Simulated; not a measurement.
# BH3Br (doublet): correlated methods under varied settings at distance Br1–H2 along a hydrogen transfer = 1.618 Å

What do other methods and options give for BH3Br (doublet) at this geometry, and how long do they take?

The runs use an electronic-structure code, Gaussian basis; the settings change from run to run.

8 further runs of the same task are left out: 2 for a mislabelled method, 6 that didn't finish.

## (1) The geometry

The geometry derives from fragments relaxed apart (PBE0/def2-TZVP) and kept rigid, so it is no stationary point. A hydrogen atom is moved between rigid fragments. No spin-orbit coupling is included. The filled d shell of Br may be among the frozen orbitals whatever the setting's name suggests; the logs give the count.

5 atoms, charge 0, spin multiplicity 2.

Atoms are counted from 1 here; the program's logs count them from 0.

Bond lengths: Br1–H2 1.618 Å, B3–H4 1.191 Å, B3–H5 1.191 Å. Angles: H4–B3–H5 129.4°.

Geometry (Å):

```
atom     x (Å)    y (Å)     z (Å)
 Br1  -0.47744  0.00000   0.00000
  H2   1.14056  0.00000   0.00000
  B3   2.80456  0.00000   0.00000
  H4   3.31363  0.00000   1.07701
  H5   3.31363  0.00000  -1.07701
```

## (2) CASSCF(3,2)/6-31G

in.yaml

```yaml
crystal:
  periodic: [false, false, false]
  atoms:
    - {symbol: Br, position_ang: [-0.477443, 0.000000, 0.000000]}
    - {symbol: H, position_ang: [1.140557, 0.000000, 0.000000]}
    - {symbol: B, position_ang: [2.804557, 0.000000, 0.000000]}
    - {symbol: H, position_ang: [3.313631, 0.000000, 1.077008]}
    - {symbol: H, position_ang: [3.313631, 0.000000, -1.077008]}
basis:
  gaussian: {orbitals: 6-31G}
magnetization: {spin_polarized: false, initial_magnetization: 1}
correlation: {active_space: {window: {electrons: 3, orbitals: 2}, states: [{multiplicity: 2, weights: [1, 0.5]}], root: 1}}
accuracy: high
```

Run with:

```sh
$ dft run in.yaml --threads 1 --pin off --events-out ev --progress --plain --max-ram 2393MiB
```

Output:

```text
Functional definition: HF
  name "HF"
  cite "Fock, Z. Phys. 61, 126 (1930) doi:10.1007/BF01340294"
  parent pbe
  exchange = exact_x
  correlation = 0
781 factors; integrals over basis functions are off by at most 4.3e-9 eV
mean field evaluation 1: about -70703.8665 eV, gradient 1.4e1 eV
mean field evaluation 2: about -70703.8676 eV, gradient 1.4e1 eV
mean field evaluation 4: about -70705.0002 eV, gradient 1.9e0 eV
mean field evaluation 8: about -70705.0147 eV, gradient 1.2e-1 eV
mean field evaluation 16: about -70705.0152 eV, gradient 2.3e-8 eV
mean field evaluation 32: about -70702.5295 eV, gradient 6.2e-9 eV
mean field -70705.01522329 eV, -2598.3613838753 hartree, gradient 2.3e-8 eV, S^2 0.750000; 6 other end points of the search recorded, 0 dependent functions left out
reference -70705.01522329 eV, -2598.3613838753 hartree; 22, 21 occupied and 22, 23 virtual orbitals, 781 factors
state -70704.80328332 eV, -2598.3535952252 hartree
state -70702.27077653 eV, -2598.2605273173 hartree
Total energy: -70702.27077653 eV, -2598.2605273173 hartree
```

It took 3.4 s on 1 thread of Arm Neoverse V1, shared host.

From the report: 2 determinants; active occupations (of the averaged states) 1.67, 1.33.

## (3) MP2 on ROHF/cc-pVDZ

Edit in.yaml of step 2 so:

```diff
@@ -9,5 +9,4 @@
 basis:
-  gaussian: {orbitals: 6-31G}
+  gaussian: {orbitals: cc-pVDZ}
 magnetization: {spin_polarized: false, initial_magnetization: 1}
-correlation: {active_space: {window: {electrons: 3, orbitals: 2}, states: [{multiplicity: 2, weights: [1, 0.5]}], root: 1}}
-accuracy: high
+correlation: {method: mp2, electrons: valence}
```

The command is unchanged.

Output, shortened:

```text
Functional definition: HF
  name "HF"
  cite "Fock, Z. Phys. 61, 126 (1930) doi:10.1007/BF01340294"
  parent pbe
[...]
577 factors; integrals over basis functions are off by at most 1.6e-3 eV
[...]
mean field -70714.54183355 eV, -2598.7114803451 hartree, gradient 4.1e-6 eV, S^2 0.750000; 6 other end points of the search recorded, 0 dependent functions left out
[...]
10 core orbitals not correlated: weight in the atoms' cores, before any rotation towards them, 1.000 or more for the frozen orbitals, at most 0.000 for the correlated occupied ones
reference -70714.54183355 eV, -2598.7114803451 hartree; 12, 11 occupied and 34, 35 virtual orbitals, 577 factors
second order -5.94630757 eV of doubles, -0.08463903 eV of singles
Total energy: -70720.57278015 eV, -2598.9331135446 hartree
```

It took 2.4 s on 1 thread of Arm Neoverse V1, shared host.

## (4) CCSD on ROHF/cc-pVDZ

Edit in.yaml of step 3 so:

```diff
@@ -11,2 +11,2 @@
 magnetization: {spin_polarized: false, initial_magnetization: 1}
-correlation: {method: mp2, electrons: valence}
+correlation: {method: ccsd, electrons: outside_noble_gas}
```

The command is unchanged.

Output, shortened:

```text
Functional definition: HF
  name "HF"
  cite "Fock, Z. Phys. 61, 126 (1930) doi:10.1007/BF01340294"
  parent pbe
[...]
577 factors; integrals over basis functions are off by at most 1.6e-3 eV
[...]
mean field -70714.54183355 eV, -2598.7114803451 hartree, gradient 4.1e-6 eV, S^2 0.750000; 7 other end points of the search recorded, 0 dependent functions left out
[...]
determinant -70714.54183355 eV, -2598.7114803451 hartree, with singles and doubles -70721.13520436 eV, -2598.9537822531 hartree
determinant -70712.54455445 eV, -2598.6380816919 hartree, with singles and doubles -70719.32861490 eV, -2598.8873913150 hartree
determinant -70711.97619039 eV, -2598.6171946981 hartree, with singles and doubles -70718.58064517 eV, -2598.8599039343 hartree
determinant -70711.95938578 eV, -2598.6165771397 hartree, with singles and doubles -70718.56415142 eV, -2598.8592978001 hartree
15 core orbitals not correlated: weight in the atoms' cores, before any rotation towards them, 1.000 or more for the frozen orbitals, at most 0.000 for the correlated occupied ones
reference -70714.54183355 eV, -2598.7114803451 hartree; 7, 6 occupied and 34, 35 virtual orbitals, 577 factors
second order -5.57799938 eV of doubles, -0.08443824 eV of singles
cycle   1  -6.59340725 eV  change   -3.6e-5 eV  update   7.9e-4
[...]
cycle   7  -6.59356508 eV  change   -9.7e-6 eV  update   4.1e-6
Total energy: -70721.13539863 eV, -2598.9537893924 hartree
```

Wall time 5.5 s (1 thread of Arm Neoverse V1, shared host).

From the report: correlation -6.5936 eV; T1 0.021; largest double amplitude 0.05.

## (5) CCSD on UHF/cc-pVDZ

Edit in.yaml of step 4 so:

```diff
@@ -10,3 +10,6 @@
   gaussian: {orbitals: cc-pVDZ}
-magnetization: {spin_polarized: false, initial_magnetization: 1}
-correlation: {method: ccsd, electrons: outside_noble_gas}
+magnetization: {spin_polarized: true, initial_magnetization: 1}
+hamiltonian: {pseudopotentials: {relativity: scalar}}
+correlation: {method: ccsd, electrons: valence}
+accuracy: high
+output: {forces: true}
```

Same command.

Output, shortened:

```text
Functional definition: HF
  name "HF"
  cite "Fock, Z. Phys. 61, 126 (1930) doi:10.1007/BF01340294"
  parent pbe
[...]
1121 factors; integrals over basis functions are off by at most 4.6e-9 eV
[...]
mean field -71385.85747258 eV, -2623.3818750451 hartree, gradient 4.5e-8 eV, S^2 0.785468; 2 other end points of the search recorded, 0 dependent functions left out
determinant -71385.85747258 eV, -2623.3818750451 hartree, with singles and doubles -71392.57007358 eV, -2623.6285585821 hartree
determinant -71383.76543579 eV, -2623.3049941112 hartree, with singles and doubles -71390.73771495 eV, -2623.5612206444 hartree
determinant -71383.24586949 eV, -2623.2859004020 hartree, with singles and doubles -71390.04249988 eV, -2623.5356719616 hartree
10 core orbitals not correlated: weight in the atoms' cores, before any rotation towards them, 1.000 or more for the frozen orbitals, at most 0.000 for the correlated occupied ones
reference -71385.85747258 eV, -2623.3818750451 hartree; 12, 11 occupied and 34, 35 virtual orbitals, 1121 factors
second order -5.78403487 eV of doubles, -0.00000000 eV of singles
cycle   1  -6.71267250 eV  change   -7.1e-5 eV  update   5.0e-4
[...]
cycle  17  -6.71280753 eV  change  -8.8e-10 eV  update   2.1e-9
[...]
Total energy: -71392.57028010 eV, -2623.6285661716 hartree
Relativity: scalar
Atom 0 at    -0.477443     0.000000     0.000000 Å, force     0.496322    -0.000000    -0.000000 eV/Å
Atom 1 at     1.140557     0.000000     0.000000 Å, force     0.422441     0.000000     0.000000 eV/Å
Atom 2 at     2.804557     0.000000     0.000000 Å, force    -1.018418    -0.000000    -0.000000 eV/Å
Atom 3 at     3.313631     0.000000     1.077008 Å, force     0.049827     0.000000     0.261415 eV/Å
Atom 4 at     3.313631     0.000000    -1.077008 Å, force     0.049827     0.000000    -0.261415 eV/Å
Dipole moment:     0.606041     0.000000    -0.000000 e Å
```

It took 31 s on 1 thread of Arm Neoverse V1, shared host; peak memory 0.34 GiB.

From the report: ⟨S²⟩ of the determinant 0.785 (pure doublet: 0.75); correlation -6.7128 eV; T1 0.010; largest double amplitude 0.05.

## (6) The runs in one table

Where basis and cores are those of an earlier UCCSDT(Q)/cc-pVDZ run (-70721.2895 eV), and the state is the same kind, the miss against it is given.

```
                                           level         correlated  functions  energy (eV)  from UCCSDT(Q) (meV)   time
CASSCF(3,2)/6-31G (excited root 1 of an average)                            44  -70702.2708                        3.4 s
                             MP2 on ROHF/cc-pVDZ            valence         56  -70720.5728                        2.4 s
                            CCSD on ROHF/cc-pVDZ  outside noble gas         56  -70721.1354                 154.1  5.5 s
            CCSD on UHF/cc-pVDZ (relativity set)            valence         56  -71392.5703                         31 s
```

## (7) What came out

| quantity | value |
| --- | --- |
| runs | 4 |
| quickest | MP2 on ROHF/cc-pVDZ, 2.4 s |
| slowest | CCSD on UHF/cc-pVDZ (relativity set), 31 s |

What this shows: Total energies in different bases, with other cores or another treatment of relativity can't be set against each other. CCSD on UHF/cc-pVDZ (relativity set) took 13 times as long as MP2 on ROHF/cc-pVDZ; the jobs differ in more than the method.
